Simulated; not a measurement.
# CH3ClOSiZn: a spread of methods and bases

Aim: run CH3ClOSiZn under a spread of inputs, and see what each costs and gives.

Method: the settings change from run to run; program: unnamed code, Gaussian basis.

## 1. The relaxed structure

The structure was relaxed beforehand with PBE0-D4 in a triple-zeta def2 set.

8 atoms, charge 0, spin multiplicity 1.

Atoms are counted from 1 here; the program's logs count them from 0.

Bond lengths: Si1–C2 1.919 Å, Si1–H6 1.478 Å, Si1–H7 1.480 Å, Si1–H8 1.483 Å, C2–Cl3 1.820 Å, C2–O4 1.177 Å. Angles: C2–Si1–H6 108.8°, C2–Si1–H7 107.9°, C2–Si1–H8 105.1°, H6–Si1–H7 112.4°, H6–Si1–H8 111.0°, H7–Si1–H8 111.3°, Si1–C2–Cl3 110.6°, Si1–C2–O4 129.0°, Cl3–C2–O4 120.3°.

Geometry (Å):

```xyz
8
charge 0, multiplicity 1
Si   -0.6733   -0.1742    0.6975
C     0.6469   -0.7030   -0.5913
Cl    2.3218   -0.5268    0.0987
O     0.4927   -1.1392   -1.6740
Zn    0.2272    2.7147   -1.5949
H    -0.2160    1.0602    1.3695
H    -1.9561    0.0150   -0.0168
H    -0.7508   -1.3042    1.6556
```

## 2. PBE-QIDH/def2-TZVPP

Set apart from the defaults: multiplicity 3.

Contents of in.yaml:

```yaml
crystal:
  periodic: [false, false, false]
  atoms:
    - {symbol: Si, position_ang: [-0.673311, -0.174237, 0.697499]}
    - {symbol: C, position_ang: [0.646863, -0.702982, -0.591289]}
    - {symbol: Cl, position_ang: [2.321774, -0.526780, 0.098735]}
    - {symbol: O, position_ang: [0.492660, -1.139180, -1.674007]}
    - {symbol: Zn, position_ang: [0.227166, 2.714737, -1.594880]}
    - {symbol: H, position_ang: [-0.216026, 1.060217, 1.369512]}
    - {symbol: H, position_ang: [-1.956143, 0.014979, -0.016848]}
    - {symbol: H, position_ang: [-0.750785, -1.304151, 1.655578]}
basis:
  gaussian: {orbitals: def2-TZVPP}
magnetization: {spin_polarized: true, initial_magnetization: 2}
hamiltonian: {xc: {name: PBE-QIDH}}
output: {forces: true}
```

Started as:

```
dft run in.yaml --threads 4 --pin off --events-out ev --progress --plain --max-ram 10444MiB
```

The log of the run (excerpt; [...] marks lines left out):

```text
Functional definition: PBE-QIDH
  name "PBE-QIDH"
  cite "Brémond, Sancho-García, Pérez-Jiménez & Adamo, J. Chem. Phys. 141, 031101 (2014) doi:10.1063/1.4890314"
  cite "Perdew, Burke & Ernzerhof, Phys. Rev. Lett. 77, 3865 (1996) doi:10.1103/PhysRevLett.77.3865"
[...]
1574 factors; integrals over basis functions are off by at most 8.6e-4 eV
[...]
mean field -71909.59226097 eV, -2642.6287735184 hartree, gradient 4.5e-7 eV, S^2 2.003761; 6 other end points of the search recorded, 0 dependent functions left out
17 core orbitals not correlated, not the lowest: weight in the atoms' cores, before any rotation towards them, 1.000 or more for the frozen orbitals, at most 0.000 for the correlated occupied ones
reference -71909.59227644 eV, -2642.6287740870 hartree; 23, 21 occupied and 212, 214 virtual orbitals, 1574 factors
second order -44.91144422 eV of doubles, -0.00000000 eV of singles
[...]
Total energy: -71924.56275785 eV, -2643.1789291314 hartree
Atom 0 at    -0.673311    -0.174237     0.697499 Å, force     0.108122     0.237529    -0.228972 eV/Å
Atom 1 at     0.646863    -0.702982    -0.591289 Å, force    -0.358138     0.340098     0.277145 eV/Å
Atom 2 at     2.321774    -0.526780     0.098735 Å, force     0.085214     0.015502    -0.023314 eV/Å
Atom 3 at     0.492660    -1.139180    -1.674007 Å, force     0.107904    -0.203349    -0.235056 eV/Å
Atom 4 at     0.227166     2.714737    -1.594880 Å, force     0.046331    -0.128502     0.020913 eV/Å
Atom 5 at    -0.216026     1.060217     1.369512 Å, force    -0.077436    -0.210594     0.062998 eV/Å
Atom 6 at    -1.956143     0.014979    -0.016848 Å, force     0.111935    -0.075866     0.137995 eV/Å
Atom 7 at    -0.750785    -1.304151     1.655578 Å, force    -0.023933     0.025181    -0.011709 eV/Å
Dipole moment:    -0.399627     0.419688     0.203100 e Å
```

Wall time 45 s (4 threads of Intel Xeon 6975P-C, shared host); peak memory 1.4 GiB.

Largest force 0.566 eV/Å, dipole 2.95 D, ⟨S²⟩ 2.004.

## 3. r2SCAN/def2-TZVPP

Options: D4 dispersion.

Edit in.yaml of step 2 so:

```diff
@@ -13,4 +13,3 @@
   gaussian: {orbitals: def2-TZVPP}
-magnetization: {spin_polarized: true, initial_magnetization: 2}
-hamiltonian: {xc: {name: PBE-QIDH}}
+hamiltonian: {xc: {name: r2SCAN}, dispersion: d4}
 output: {forces: true}
```

Same command.

The log of the run (excerpt; [...] marks lines left out):

```text
Functional definition: r2SCAN
  name "r2SCAN"
  cite "Furness, Kaplan, Ning, Perdew & Sun, J. Phys. Chem. Lett. 11, 8208 (2020) doi:10.1021/acs.jpclett.0c02405"
  cite "Furness, Kaplan, Ning, Perdew & Sun, J. Phys. Chem. Lett. 11, 9248 (2020) doi:10.1021/acs.jpclett.0c03077"
  parent r2scan
[...]
1589 factors; their error is unknown
[...]
mean field -71950.93055910 eV, -2644.1479279545 hartree, gradient 2.4e-5 eV, S^2 0.000000; 0 other end points of the search recorded, 0 dependent functions left out
[...]
reference -71950.93057288 eV, -2644.1479284610 hartree; 39, 39 occupied and 213, 213 virtual orbitals, 1589 factors
Total energy: -71950.99329274 eV, -2644.1502333734 hartree
Atom 0 at    -0.673311    -0.174237     0.697499 Å, force     0.005990     0.010551    -0.005591 eV/Å
Atom 1 at     0.646863    -0.702982    -0.591289 Å, force    -0.275067     0.167461     0.320601 eV/Å
Atom 2 at     2.321774    -0.526780     0.098735 Å, force     0.344289     0.033794     0.155166 eV/Å
Atom 3 at     0.492660    -1.139180    -1.674007 Å, force    -0.077995    -0.197521    -0.472594 eV/Å
Atom 4 at     0.227166     2.714737    -1.594880 Å, force     0.000767     0.000048    -0.003401 eV/Å
Atom 5 at    -0.216026     1.060217     1.369512 Å, force    -0.016997    -0.030515    -0.002508 eV/Å
Atom 6 at    -1.956143     0.014979    -0.016848 Å, force     0.019700    -0.006833     0.022139 eV/Å
Atom 7 at    -0.750785    -1.304151     1.655578 Å, force    -0.000687     0.023015    -0.013811 eV/Å
Dipole moment:    -0.333464     0.194634     0.290858 e Å
```

Run time: 2.6 s. Hardware: 4 threads of Intel Xeon 6975P-C, shared host; peak memory 0.41 GiB.

Largest force 0.518 eV/Å, dipole 2.32 D.

## 4. wPBEh/aug-cc-pVTZ

Set apart from the defaults: the search for lower states set to full.

Edit in.yaml of step 3 so:

```diff
@@ -12,4 +12,5 @@
 basis:
-  gaussian: {orbitals: def2-TZVPP}
-hamiltonian: {xc: {name: r2SCAN}, dispersion: d4}
+  gaussian: {orbitals: aug-cc-pVTZ}
+hamiltonian: {xc: {name: wPBEh}}
+scf: {lower_state_search: full}
 output: {forces: true}
```

Same command.

The log of the run (excerpt; [...] marks lines left out):

```text
Functional definition: wPBEh
  name "wPBEh"
  cite "Heyd, Scuseria & Ernzerhof, J. Chem. Phys. 118, 8207 (2003) doi:10.1063/1.1564060"
  cite "Krukau, Vydrov, Izmaylov & Scuseria, J. Chem. Phys. 125, 224106 (2006) doi:10.1063/1.2404663"
  cite "Heyd & Scuseria, J. Chem. Phys. 120, 7274 (2004) doi:10.1063/1.1668634"
  cite "Ernzerhof & Perdew, J. Chem. Phys. 109, 3313 (1998) doi:10.1063/1.476928"
  cite "Perdew, Burke & Ernzerhof, Phys. Rev. Lett. 77, 3865 (1996) doi:10.1103/PhysRevLett.77.3865"
  parent pbe
[...]
2030 factors; their error is unknown
124 factors; integrals over basis functions are off by at most 9.2e-6 eV
[...]
mean field -71939.39656034 eV, -2643.7240613181 hartree, gradient 4.7e-5 eV, S^2 0.000000; 4 other end points of the search recorded, 0 dependent functions left out
[...]
reference -71939.39662468 eV, -2643.7240636827 hartree; 39, 39 occupied and 315, 315 virtual orbitals, 2030 factors
Total energy: -71939.39662468 eV, -2643.7240636827 hartree
Atom 0 at    -0.673311    -0.174237     0.697499 Å, force    -0.056830     0.009240     0.038567 eV/Å
Atom 1 at     0.646863    -0.702982    -0.591289 Å, force    -0.053983    -0.012732    -0.044353 eV/Å
Atom 2 at     2.321774    -0.526780     0.098735 Å, force     0.140913    -0.002822     0.044736 eV/Å
Atom 3 at     0.492660    -1.139180    -1.674007 Å, force    -0.000575    -0.032649    -0.053374 eV/Å
Atom 4 at     0.227166     2.714737    -1.594880 Å, force    -0.003894     0.033987    -0.013920 eV/Å
Atom 5 at    -0.216026     1.060217     1.369512 Å, force     0.012484     0.031241     0.017695 eV/Å
Atom 6 at    -1.956143     0.014979    -0.016848 Å, force    -0.035201     0.002807    -0.015181 eV/Å
Atom 7 at    -0.750785    -1.304151     1.655578 Å, force    -0.002914    -0.029071     0.025829 eV/Å
Dipole moment:    -0.341975     0.214292     0.294475 e Å
```

Wall time 18 s (4 threads of Intel Xeon 6975P-C, shared host); peak memory 2.1 GiB.

Largest force 0.148 eV/Å, dipole 2.40 D.

## 5. wB97X-V/STO-3G

This run has charge +1, multiplicity 2, restricted open-shell orbitals.

Edit in.yaml of step 4 so:

```diff
@@ -12,5 +12,6 @@
 basis:
-  gaussian: {orbitals: aug-cc-pVTZ}
-hamiltonian: {xc: {name: wPBEh}}
-scf: {lower_state_search: full}
+  gaussian: {orbitals: STO-3G}
+total_charge: 1
+magnetization: {spin_polarized: false, initial_magnetization: 1}
+hamiltonian: {xc: {name: wB97X-V}}
 output: {forces: true}
```

Same command.

The log of the run (excerpt; [...] marks lines left out):

```text
Functional definition: wB97X-V
  name "wB97X-V"
  cite "Mardirossian & Head-Gordon, Phys. Chem. Chem. Phys. 16, 9904 (2014) doi:10.1039/C3CP54374A"
  cite "Becke, J. Chem. Phys. 107, 8554 (1997) doi:10.1063/1.475007"
  cite "Vydrov & Van Voorhis, J. Chem. Phys. 133, 244103 (2010) doi:10.1063/1.3521275"
[...]
      + integral(e_c_pw_opposite_spin*poly(b97_u_opposite, cos0, cos1)) + vv10(b, c)
532 factors; integrals over basis functions are off by at most 7.0e-5 eV
196 factors; integrals over basis functions are off by at most 2.3e-6 eV
[...]
mean field -71104.44028802 eV, -2613.0399842639 hartree, gradient 5.4e-10 eV, S^2 0.750000; 10 other end points of the search recorded, 0 dependent functions left out
[...]
reference -71104.44028679 eV, -2613.0399842189 hartree; 39, 38 occupied and 10, 11 virtual orbitals, 532 factors
Total energy: -71104.44028679 eV, -2613.0399842189 hartree
Atom 0 at    -0.673311    -0.174237     0.697499 Å, force    -0.619872    -0.500007     0.884019 eV/Å
Atom 1 at     0.646863    -0.702982    -0.591289 Å, force    -0.855399     2.128370     4.998691 eV/Å
Atom 2 at     2.321774    -0.526780     0.098735 Å, force     1.416358     0.294614     0.497011 eV/Å
Atom 3 at     0.492660    -1.139180    -1.674007 Å, force    -0.692277    -2.154934    -5.578656 eV/Å
Atom 4 at     0.227166     2.714737    -1.594880 Å, force     0.106479    -0.050021     0.035372 eV/Å
Atom 5 at    -0.216026     1.060217     1.369512 Å, force    -0.275009    -0.630086    -0.618841 eV/Å
Atom 6 at    -1.956143     0.014979    -0.016848 Å, force     0.902965     0.028848     0.423672 eV/Å
Atom 7 at    -0.750785    -1.304151     1.655578 Å, force     0.016757     0.883215    -0.641268 eV/Å
Dipole moment:    -0.888481     1.968336    -0.701826 e Å
```

It took 6.3 min on 4 threads of Intel Xeon 6975P-C, shared host; peak memory 0.41 GiB.

Largest force 6.020 eV/Å.

## 6. B97M-V/aug-cc-pVDZ

Edit in.yaml of step 5 so:

```diff
@@ -12,6 +12,4 @@
 basis:
-  gaussian: {orbitals: STO-3G}
-total_charge: 1
-magnetization: {spin_polarized: false, initial_magnetization: 1}
-hamiltonian: {xc: {name: wB97X-V}}
+  gaussian: {orbitals: aug-cc-pVDZ}
+hamiltonian: {xc: {name: B97M-V}}
 output: {forces: true}
```

Launched as before.

The log of the run (excerpt; [...] marks lines left out):

```text
Functional definition: B97M-V
  name "B97M-V"
  cite "Mardirossian & Head-Gordon, J. Chem. Phys. 142, 074111 (2015) doi:10.1063/1.4907719"
  cite "Becke, J. Chem. Phys. 107, 8554 (1997) doi:10.1063/1.475007"
  cite "Vydrov & Van Voorhis, J. Chem. Phys. 133, 244103 (2010) doi:10.1063/1.3521275"
  # Of w^i u^j: cxij and so on, Table III.
[...]
  gx(w, u) = cx00 + cx01*u + cx02*u^2 + (cx10 + cx11*u)*w
  gss(w, u) = css00 + css02*u^2 + css10*w + (css32*w^3 + css42*w^4)*u^2
  gos(w, u) = cos00 + cos01*u + cos03*u^3 + cos10*w + cos32*w^3*u^2
[...]
      + integral(e_c_pw_mod_opposite_spin*gos(b97_w_opposite, b97_u_opposite)) + vv10(b, c)
1842 factors; their error is unknown
[...]
mean field -71938.81150974 eV, -2643.7025611051 hartree, gradient 3.8e-5 eV, S^2 0.000000; 0 other end points of the search recorded, 0 dependent functions left out
[...]
reference -71938.81162309 eV, -2643.7025652707 hartree; 39, 39 occupied and 147, 147 virtual orbitals, 1842 factors
Total energy: -71938.81162309 eV, -2643.7025652707 hartree
Atom 0 at    -0.673311    -0.174237     0.697499 Å, force    -0.047548     0.012899     0.011669 eV/Å
Atom 1 at     0.646863    -0.702982    -0.591289 Å, force    -0.121331     0.218705     0.458311 eV/Å
Atom 2 at     2.321774    -0.526780     0.098735 Å, force     0.362247     0.022487     0.127977 eV/Å
Atom 3 at     0.492660    -1.139180    -1.674007 Å, force    -0.100268    -0.293108    -0.688021 eV/Å
Atom 4 at     0.227166     2.714737    -1.594880 Å, force     0.004644     0.031546    -0.020810 eV/Å
Atom 5 at    -0.216026     1.060217     1.369512 Å, force     0.038978     0.108694     0.072199 eV/Å
Atom 6 at    -1.956143     0.014979    -0.016848 Å, force    -0.130349     0.019090    -0.068352 eV/Å
Atom 7 at    -0.750785    -1.304151     1.655578 Å, force    -0.006373    -0.120313     0.107025 eV/Å
Dipole moment:    -0.330778     0.195465     0.276719 e Å
```

Run time: 5.5 s. Hardware: 4 threads of Intel Xeon 6975P-C, shared host; peak memory 0.45 GiB.

Largest force 0.755 eV/Å, dipole 2.27 D.

## 7. rPW86-PBE/def2-TZVPD

Options: D4 dispersion.

Edit in.yaml of step 6 so:

```diff
@@ -12,4 +12,3 @@
 basis:
-  gaussian: {orbitals: aug-cc-pVDZ}
-hamiltonian: {xc: {name: B97M-V}}
-output: {forces: true}
+  gaussian: {orbitals: def2-TZVPD}
+hamiltonian: {xc: {name: rPW86-PBE}, dispersion: d4}
```

Launched as before.

The log of the run:

```text
Functional definition: rPW86-PBE
  name "rPW86-PBE"
  cite "Murray, Lee & Langreth, J. Chem. Theory Comput. 5, 2754 (2009) doi:10.1021/ct900365q"
  cite "Perdew, Burke & Ernzerhof, Phys. Rev. Lett. 77, 3865 (1996) doi:10.1103/PhysRevLett.77.3865"
  parent pbe
  exchange = rpw86_x
  correlation = pbe_c
1530 factors; their error is unknown
mean field evaluation 1: about -71962.2572 eV, gradient 1.1e2 eV
mean field evaluation 2: about -71345.7086 eV, gradient 3.2e2 eV
mean field evaluation 4: about -71976.0748 eV, gradient 1.2e2 eV
mean field evaluation 8: about -72001.1621 eV, gradient 9.9e-1 eV
mean field evaluation 16: about -72001.1171 eV, gradient 5.1e-4 eV
mean field -72001.11711338 eV, -2645.9922498066 hartree, gradient 4.8e-5 eV, S^2 0.000000; 0 other end points of the search recorded, 0 dependent functions left out
reference -72001.11726429 eV, -2645.9922553524 hartree; 39, 39 occupied and 205, 205 virtual orbitals, 1530 factors
Total energy: -72001.40309714 eV, -2646.0027595161 hartree
```

It took 3.9 s on 4 threads of Intel Xeon 6975P-C, shared host; peak memory 0.46 GiB.

## 8. LC-wPBE/aug-pcseg-2

Set apart from the defaults: unrestricted orbitals, a point charge of 0.50 e beside it.

Edit in.yaml of step 7 so:

```diff
@@ -12,3 +12,5 @@
 basis:
-  gaussian: {orbitals: def2-TZVPD}
-hamiltonian: {xc: {name: rPW86-PBE}, dispersion: d4}
+  gaussian: {orbitals: aug-pcseg-2, point_charges: [{charge: 0.50, position_ang: [5.488, -0.286, -0.882]}]}
+magnetization: {spin_polarized: true, initial_magnetization: 0}
+hamiltonian: {xc: {name: LC-wPBE}}
+output: {forces: true}
```

Launched as before.

The log of the run (excerpt; [...] marks lines left out):

```text
Functional definition: LC-wPBE
  name "LC-wPBE"
  cite "Vydrov & Scuseria, J. Chem. Phys. 125, 234109 (2006) doi:10.1063/1.2409292"
  cite "Heyd & Scuseria, J. Chem. Phys. 120, 7274 (2004) doi:10.1063/1.1668634"
  cite "Ernzerhof & Perdew, J. Chem. Phys. 109, 3313 (1998) doi:10.1063/1.476928"
  cite "Perdew, Burke & Ernzerhof, Phys. Rev. Lett. 77, 3865 (1996) doi:10.1103/PhysRevLett.77.3865"
  parent pbe
[...]
1738 factors; their error is unknown
734 factors; integrals over basis functions are off by at most 4.8e-5 eV
[...]
mean field -71941.65017797 eV, -2643.8068802386 hartree, gradient 6.7e-5 eV, S^2 0.000000; 0 other end points of the search recorded, 0 dependent functions left out
[...]
reference -71941.65017798 eV, -2643.8068802390 hartree; 39, 39 occupied and 303, 303 virtual orbitals, 1738 factors
Total energy: -71941.65017798 eV, -2643.8068802390 hartree
Atom 0 at    -0.673311    -0.174237     0.697499 Å, force    -0.252647     0.011910     0.200515 eV/Å
Atom 1 at     0.646863    -0.702982    -0.591289 Å, force    -0.382720    -0.176620    -0.471566 eV/Å
Atom 2 at     2.321774    -0.526780     0.098735 Å, force     0.295956    -0.007817     0.009074 eV/Å
Atom 3 at     0.492660    -1.139180    -1.674007 Å, force     0.241126     0.175112     0.453641 eV/Å
Atom 4 at     0.227166     2.714737    -1.594880 Å, force    -0.009006     0.054646    -0.025549 eV/Å
Atom 5 at    -0.216026     1.060217     1.369512 Å, force     0.028718    -0.089862    -0.076270 eV/Å
Atom 6 at    -1.956143     0.014979    -0.016848 Å, force     0.149944    -0.024307     0.003629 eV/Å
Atom 7 at    -0.750785    -1.304151     1.655578 Å, force     0.051377     0.076757    -0.100187 eV/Å
Dipole moment:    -0.659519     0.255997     0.315405 e Å
```

Run time: 9.5 s. Hardware: 4 threads of Intel Xeon 6975P-C, shared host; peak memory 1.4 GiB.

Largest force 0.632 eV/Å, dipole 3.72 D, ⟨S²⟩ 0.000.

## 9. wPBEh/def2-mTZVPP

Edit in.yaml of step 8 so:

```diff
@@ -12,5 +12,3 @@
 basis:
-  gaussian: {orbitals: aug-pcseg-2, point_charges: [{charge: 0.50, position_ang: [5.488, -0.286, -0.882]}]}
-magnetization: {spin_polarized: true, initial_magnetization: 0}
-hamiltonian: {xc: {name: LC-wPBE}}
-output: {forces: true}
+  gaussian: {orbitals: def2-mTZVPP}
+hamiltonian: {xc: {name: wPBEh}}
```

Launched as before.

The log of the run (excerpt; [...] marks lines left out):

```text
Functional definition: wPBEh
  name "wPBEh"
  cite "Heyd, Scuseria & Ernzerhof, J. Chem. Phys. 118, 8207 (2003) doi:10.1063/1.1564060"
  cite "Krukau, Vydrov, Izmaylov & Scuseria, J. Chem. Phys. 125, 224106 (2006) doi:10.1063/1.2404663"
  cite "Heyd & Scuseria, J. Chem. Phys. 120, 7274 (2004) doi:10.1063/1.1668634"
  cite "Ernzerhof & Perdew, J. Chem. Phys. 109, 3313 (1998) doi:10.1063/1.476928"
  cite "Perdew, Burke & Ernzerhof, Phys. Rev. Lett. 77, 3865 (1996) doi:10.1103/PhysRevLett.77.3865"
  parent pbe
[...]
1500 factors; their error is unknown
100 factors; integrals over basis functions are off by at most 3.8e-7 eV
[...]
mean field -71937.57253086 eV, -2643.6570294712 hartree, gradient 4.6e-5 eV, S^2 0.000000; 0 other end points of the search recorded, 0 dependent functions left out
reference -71937.57257693 eV, -2643.6570311642 hartree; 39, 39 occupied and 106, 106 virtual orbitals, 1500 factors
Total energy: -71937.57257693 eV, -2643.6570311642 hartree
```

Wall time 1.1 s (4 threads of Intel Xeon 6975P-C, shared host); peak memory 0.38 GiB.

## 10. The runs in one table

| level | charge | multiplicity | geometry | functions | energy (eV) | time |
| --- | --- | --- | --- | --- | --- | --- |
| PBE-QIDH/def2-TZVPP | 0 | 3 | relaxed | 252 | -71924.563 | 45 s |
| r2SCAN/def2-TZVPP | 0 | 1 | relaxed | 252 | -71950.993 | 2.6 s |
| wPBEh/aug-cc-pVTZ | 0 | 1 | relaxed | 354 | -71939.397 | 18 s |
| wB97X-V/STO-3G | 1 | 2 | relaxed | 49 | -71104.440 | 6.3 min |
| B97M-V/aug-cc-pVDZ | 0 | 1 | relaxed | 186 | -71938.812 | 5.5 s |
| rPW86-PBE/def2-TZVPD | 0 | 1 | relaxed | 244 | -72001.403 | 3.9 s |
| LC-wPBE/aug-pcseg-2 | 0 | 1 | relaxed, point charge | 342 | -71941.650 | 9.5 s |
| wPBEh/def2-mTZVPP | 0 | 1 | relaxed | 145 | -71937.573 | 1.1 s |

## 11. Results

| quantity | value |
| --- | --- |
| runs | 8 |
| quickest | wPBEh/def2-mTZVPP, 1.1 s |
| slowest | wB97X-V/STO-3G, 6.3 min |
| spread of total energies, same state and geometry | 63.8 eV |
| dipole, same state and geometry | 2.27 to 2.40 D |

**Reading.** Run time spans a factor of 344, from wPBEh/def2-mTZVPP to wB97X-V/STO-3G. The jobs differ in tasks and options as well as level. The totals spread over 64 eV; they can't be compared across methods or bases. At the PBE0-D4/def2-TZVP geometry and in the same state, the sound runs without point charges leave forces up to 0.75 eV/Å (B97M-V/aug-cc-pVDZ). At that geometry and state the dipole changes by 6 % between the lowest and highest value.
